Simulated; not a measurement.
# AlH6NOSi: a spread of methods and bases

How do the results and run time of AlH6NOSi respond when the settings are drawn wide?

Computed with an electronic-structure code, Gaussian basis. Level: the settings change from run to run.

## Step 1: The geometry

The geometry comes from an earlier relaxation with PBE0-D4 in a triple-zeta def2 set; it is a stationary point, not always the lowest conformer.

SMILES `[NH2][AlH][SiH2]O`, 10 atoms, charge 0, spin multiplicity 1.

Atoms are counted from 1 here; the program's logs count them from 0.

Bond lengths: N1–Al2 1.771 Å, N1–H5 1.008 Å, N1–H6 1.008 Å, Al2–Si3 2.466 Å, Al2–H7 1.589 Å, Si3–O4 1.666 Å, Si3–H8 1.498 Å, Si3–H9 1.490 Å, O4–H10 0.958 Å. Angles: Al2–N1–H5 125.3°, Al2–N1–H6 124.5°, H5–N1–H6 110.1°, N1–Al2–Si3 115.9°, N1–Al2–H7 117.2°, Si3–Al2–H7 126.9°, Al2–Si3–O4 112.2°, Al2–Si3–H8 111.5°, Al2–Si3–H9 112.0°, O4–Si3–H8 110.3°, O4–Si3–H9 104.5°, H8–Si3–H9 106.0°, Si3–O4–H10 116.4°.

## Step 2: wB97/def2-SVP

in.yaml reads:

```yaml
crystal:
  periodic: [false, false, false]
  atoms:
    - {symbol: N, position_ang: [-0.443456, 1.949836, -0.485909]}
    - {symbol: Al, position_ang: [0.161371, 0.932523, 0.830955]}
    - {symbol: Si, position_ang: [0.498125, -1.448376, 0.284802]}
    - {symbol: O, position_ang: [-0.117796, -1.843158, -1.212395]}
    - {symbol: H, position_ang: [-0.638774, 2.936041, -0.417004]}
    - {symbol: H, position_ang: [-0.588291, 1.632558, -1.431226]}
    - {symbol: H, position_ang: [0.407642, 1.632878, 2.235767]}
    - {symbol: H, position_ang: [-0.081863, -2.341329, 1.338209]}
    - {symbol: H, position_ang: [1.942764, -1.801076, 0.197565]}
    - {symbol: H, position_ang: [-1.056522, -1.700997, -1.337862]}
basis:
  gaussian: {orbitals: def2-SVP}
hamiltonian: {xc: {name: wB97}}
```

Launch:

```bash
$ dft run in.yaml --threads 2 --pin off --events-out ev --progress --plain --max-ram 4352MiB
```

Standard output:

```text
Functional definition: wB97
  name "wB97"
  cite "Chai & Head-Gordon, J. Chem. Phys. 128, 084106 (2008) doi:10.1063/1.2834918"
  cite "Becke, J. Chem. Phys. 107, 8554 (1997) doi:10.1063/1.475007"
  parameter omega = 0.4/bohr
  parameter cx1 = 1.13116
  parameter cx2 = -2.74915
  parameter cx3 = 12.0900
  parameter cx4 = -5.71642
  parameter css1 = -2.55352
  parameter css2 = 11.8926
  parameter css3 = -26.9452
  parameter css4 = 17.0927
  parameter cos1 = 3.99051
  parameter cos2 = -17.0066
  parameter cos3 = 1.07292
  parameter cos4 = 8.88211
  # The coefficients of nought are those of the uniform gas.
  exchange = spin_sum(e_x_unif_sr(omega)*poly(b97_u_x, 1, cx1, cx2, cx3, cx4)) + exact_x_lr(omega)
  correlation = spin_sum(e_c_pw_same_spin*poly(b97_u_same, 1, css1, css2, css3, css4))
      + integral(e_c_pw_opposite_spin*poly(b97_u_opposite, 1, cos1, cos2, cos3, cos4))
1052 factors; their error is unknown
380 factors; integrals over basis functions are off by at most 2.0e-5 eV
mean field evaluation 1: about -18095.3527 eV, gradient 6.0e1 eV
mean field evaluation 2: about -18094.7786 eV, gradient 6.3e1 eV
mean field evaluation 4: about -18102.3786 eV, gradient 1.5e0 eV
mean field evaluation 8: about -18102.3190 eV, gradient 2.4e-2 eV
mean field -18102.31899799 eV, -665.2479529837 hartree, gradient 2.8e-5 eV, S^2 0.000000; 0 other end points of the search recorded, 0 dependent functions left out
reference -18102.31898707 eV, -665.2479525822 hartree; 24, 24 occupied and 70, 70 virtual orbitals, 1052 factors
Total energy: -18102.31898707 eV, -665.2479525822 hartree
```

It took 2.9 s on 2 threads of Arm Neoverse V2, shared host.

## Step 3: wB97M-V/cc-pVDZ

in.yaml, as its differences from that of step 2:

```diff
@@ -14,3 +14,3 @@
 basis:
-  gaussian: {orbitals: def2-SVP}
-hamiltonian: {xc: {name: wB97}}
+  gaussian: {orbitals: cc-pVDZ}
+hamiltonian: {xc: {name: wB97M-V}}
```

The command is unchanged.

Standard output (excerpt; [...] marks lines left out):

```text
Functional definition: wB97M-V
  name "wB97M-V"
  cite "Mardirossian & Head-Gordon, J. Chem. Phys. 144, 214110 (2016) doi:10.1063/1.4952647"
  cite "Becke, J. Chem. Phys. 107, 8554 (1997) doi:10.1063/1.475007"
  cite "Vydrov & Van Voorhis, J. Chem. Phys. 133, 244103 (2010) doi:10.1063/1.3521275"
  # Of w^i u^j: cxij and so on, Table III.
[...]
  gx(w, u) = 1 - cx + cx01*u + cx10*w
  gss(w, u) = css00 + css04*u^4 + css10*w + css20*w^2 + css43*w^4*u^3
  gos(w, u) = cos00 + cos10*w + (cos20 + cos21*u)*w^2 + (cos60 + cos61*u)*w^6
[...]
      + integral(e_c_pw_mod_opposite_spin*gos(b97_w_opposite, b97_u_opposite)) + vv10(b, c)
886 factors; integrals over basis functions are off by at most 1.3e-3 eV
304 factors; integrals over basis functions are off by at most 8.1e-6 eV
[...]
mean field -18108.20468223 eV, -665.4642478901 hartree, gradient 2.3e-5 eV, S^2 0.000000; 0 other end points of the search recorded, 0 dependent functions left out
reference -18108.20473569 eV, -665.4642498545 hartree; 24, 24 occupied and 70, 70 virtual orbitals, 886 factors
Total energy: -18108.20473569 eV, -665.4642498545 hartree
```

Run time: 6.5 s. Hardware: 2 threads of Arm Neoverse V2, shared host; peak memory 0.27 GiB.

## Step 4: wPBEh/x2c-TZVPPall

in.yaml, as its differences from that of step 3:

```diff
@@ -14,3 +14,4 @@
 basis:
-  gaussian: {orbitals: cc-pVDZ}
-hamiltonian: {xc: {name: wB97M-V}}
+  gaussian: {orbitals: x2c-TZVPPall}
+hamiltonian: {xc: {name: wPBEh}}
+output: {forces: true}
```

Same command.

Standard output (excerpt; [...] marks lines left out):

```text
Functional definition: wPBEh
  name "wPBEh"
  cite "Heyd, Scuseria & Ernzerhof, J. Chem. Phys. 118, 8207 (2003) doi:10.1063/1.1564060"
  cite "Krukau, Vydrov, Izmaylov & Scuseria, J. Chem. Phys. 125, 224106 (2006) doi:10.1063/1.2404663"
  cite "Heyd & Scuseria, J. Chem. Phys. 120, 7274 (2004) doi:10.1063/1.1668634"
  cite "Ernzerhof & Perdew, J. Chem. Phys. 109, 3313 (1998) doi:10.1063/1.476928"
  cite "Perdew, Burke & Ernzerhof, Phys. Rev. Lett. 77, 3865 (1996) doi:10.1103/PhysRevLett.77.3865"
  parent pbe
[...]
1248 factors; their error is unknown
120 factors; integrals over basis functions are off by at most 6.5e-7 eV
[...]
mean field -18134.75699494 eV, -666.4400273842 hartree, gradient 3.9e-5 eV, S^2 0.000000; 0 other end points of the search recorded, 0 dependent functions left out
[...]
Relativity: scalar
Atom 0 at    -0.443456     1.949836    -0.485909 Å, force     0.007579     0.004921     0.012165 eV/Å
Atom 1 at     0.161371     0.932523     0.830955 Å, force     0.000533     0.020789     0.007032 eV/Å
Atom 2 at     0.498125    -1.448376     0.284802 Å, force     0.018177    -0.012456     0.035754 eV/Å
Atom 3 at    -0.117796    -1.843158    -1.212395 Å, force    -0.109240     0.005749    -0.019383 eV/Å
Atom 4 at    -0.638774     2.936041    -0.417004 Å, force     0.001218    -0.040099    -0.029511 eV/Å
Atom 5 at    -0.588291     1.632558    -1.431226 Å, force    -0.002334     0.037846     0.039561 eV/Å
Atom 6 at     0.407642     1.632878     2.235767 Å, force    -0.006221    -0.010353    -0.027214 eV/Å
Atom 7 at    -0.081863    -2.341329     1.338209 Å, force     0.014227     0.012926    -0.017872 eV/Å
Atom 8 at     1.942764    -1.801076     0.197565 Å, force    -0.025883     0.002343    -0.000500 eV/Å
Atom 9 at    -1.056522    -1.700997    -1.337862 Å, force     0.101943    -0.021665    -0.000033 eV/Å
Dipole moment:    -0.310698     0.278013    -0.113515 e Å
```

Run time: 6 s. Hardware: 2 threads of Arm Neoverse V2, shared host; peak memory 0.61 GiB.

Largest force 0.111 eV/Å, dipole 2.08 D.

## Step 5: BHLYP/def2-mTZVPP

Set apart from the defaults: D4 dispersion, high accuracy, the search for lower states set to light.

in.yaml, as its differences from that of step 4:

```diff
@@ -14,4 +14,6 @@
 basis:
-  gaussian: {orbitals: x2c-TZVPPall}
-hamiltonian: {xc: {name: wPBEh}}
+  gaussian: {orbitals: def2-mTZVPP}
+hamiltonian: {xc: {name: BHLYP}, dispersion: d4}
+accuracy: high
+scf: {lower_state_search: light}
 output: {forces: true}
```

Launched as before.

Standard output (excerpt; [...] marks lines left out):

```text
Functional definition: BHLYP
  name "BHLYP"
  cite "Becke, J. Chem. Phys. 98, 1372 (1993) doi:10.1063/1.464304"
  cite "Becke, Phys. Rev. A 38, 3098 (1988) doi:10.1103/PhysRevA.38.3098"
  cite "Lee, Yang & Parr, Phys. Rev. B 37, 785 (1988) doi:10.1103/PhysRevB.37.785"
[...]
2611 factors; integrals over basis functions are off by at most 9.7e-9 eV
[...]
mean field -18110.95694755 eV, -665.5653917749 hartree, gradient 2.7e-8 eV, S^2 0.000000; 0 other end points of the search recorded, 0 dependent functions left out
[...]
reference -18110.95697911 eV, -665.5653929346 hartree; 24, 24 occupied and 103, 103 virtual orbitals, 2611 factors
Total energy: -18111.19656106 eV, -665.5741974091 hartree
Atom 0 at    -0.443456     1.949836    -0.485909 Å, force    -0.066275     0.146198    -0.185550 eV/Å
Atom 1 at     0.161371     0.932523     0.830955 Å, force    -0.005568     0.103742     0.074372 eV/Å
Atom 2 at     0.498125    -1.448376     0.284802 Å, force     0.200323    -0.196620     0.147311 eV/Å
Atom 3 at    -0.117796    -1.843158    -1.212395 Å, force    -0.416816     0.128934     0.133733 eV/Å
Atom 4 at    -0.638774     2.936041    -0.417004 Å, force     0.060394    -0.328747    -0.046954 eV/Å
Atom 5 at    -0.588291     1.632558    -1.431226 Å, force     0.039667     0.129007     0.310006 eV/Å
Atom 6 at     0.407642     1.632878     2.235767 Å, force    -0.030030    -0.103739    -0.191026 eV/Å
Atom 7 at    -0.081863    -2.341329     1.338209 Å, force     0.089040     0.150648    -0.225830 eV/Å
Atom 8 at     1.942764    -1.801076     0.197565 Å, force    -0.260973     0.061735     0.009760 eV/Å
Atom 9 at    -1.056522    -1.700997    -1.337862 Å, force     0.390238    -0.091159    -0.025822 eV/Å
Dipole moment:    -0.293117     0.278988    -0.046533 e Å
```

Run time: 8 s. Hardware: 2 threads of Arm Neoverse V2, shared host; peak memory 0.54 GiB.

Largest force 0.456 eV/Å, dipole 1.96 D.

## Step 6: SPW92/def2-SVP

Set apart from the defaults: unrestricted orbitals.

in.yaml, as its differences from that of step 5:

```diff
@@ -14,6 +14,4 @@
 basis:
-  gaussian: {orbitals: def2-mTZVPP}
-hamiltonian: {xc: {name: BHLYP}, dispersion: d4}
-accuracy: high
-scf: {lower_state_search: light}
-output: {forces: true}
+  gaussian: {orbitals: def2-SVP}
+magnetization: {spin_polarized: true, initial_magnetization: 0}
+hamiltonian: {xc: {name: SPW92}}
```

The command is unchanged.

Standard output:

```text
Functional definition: SPW92
  name "SPW92"
  cite "Dirac, Proc. Camb. Phil. Soc. 26, 376 (1930) doi:10.1017/S0305004100016108"
  cite "Slater, Phys. Rev. 81, 385 (1951) doi:10.1103/PhysRev.81.385"
  cite "Perdew & Wang, Phys. Rev. B 45, 13244 (1992) doi:10.1103/PhysRevB.45.13244"
  exchange = slater_x
  correlation = pw_c
1052 factors; their error is unknown
mean field evaluation 1: about -18000.8954 eV, gradient 6.0e1 eV
mean field evaluation 2: about -17909.1715 eV, gradient 1.4e2 eV
mean field evaluation 4: about -18014.6162 eV, gradient 1.0e1 eV
mean field evaluation 8: about -18015.1265 eV, gradient 1.9e-1 eV
mean field evaluation 16: about -18015.0628 eV, gradient 5.8e-5 eV
mean field -18015.06283428 eV, -662.0413481116 hartree, gradient 1.1e-5 eV, S^2 0.000000; 0 other end points of the search recorded, 0 dependent functions left out
reference -18015.06287417 eV, -662.0413495775 hartree; 24, 24 occupied and 70, 70 virtual orbitals, 1052 factors
Total energy: -18015.06287417 eV, -662.0413495775 hartree
```

It took 0.85 s on 2 threads of Arm Neoverse V2, shared host.

⟨S²⟩ 0.000.

(Part 1 of 2 ends here.)
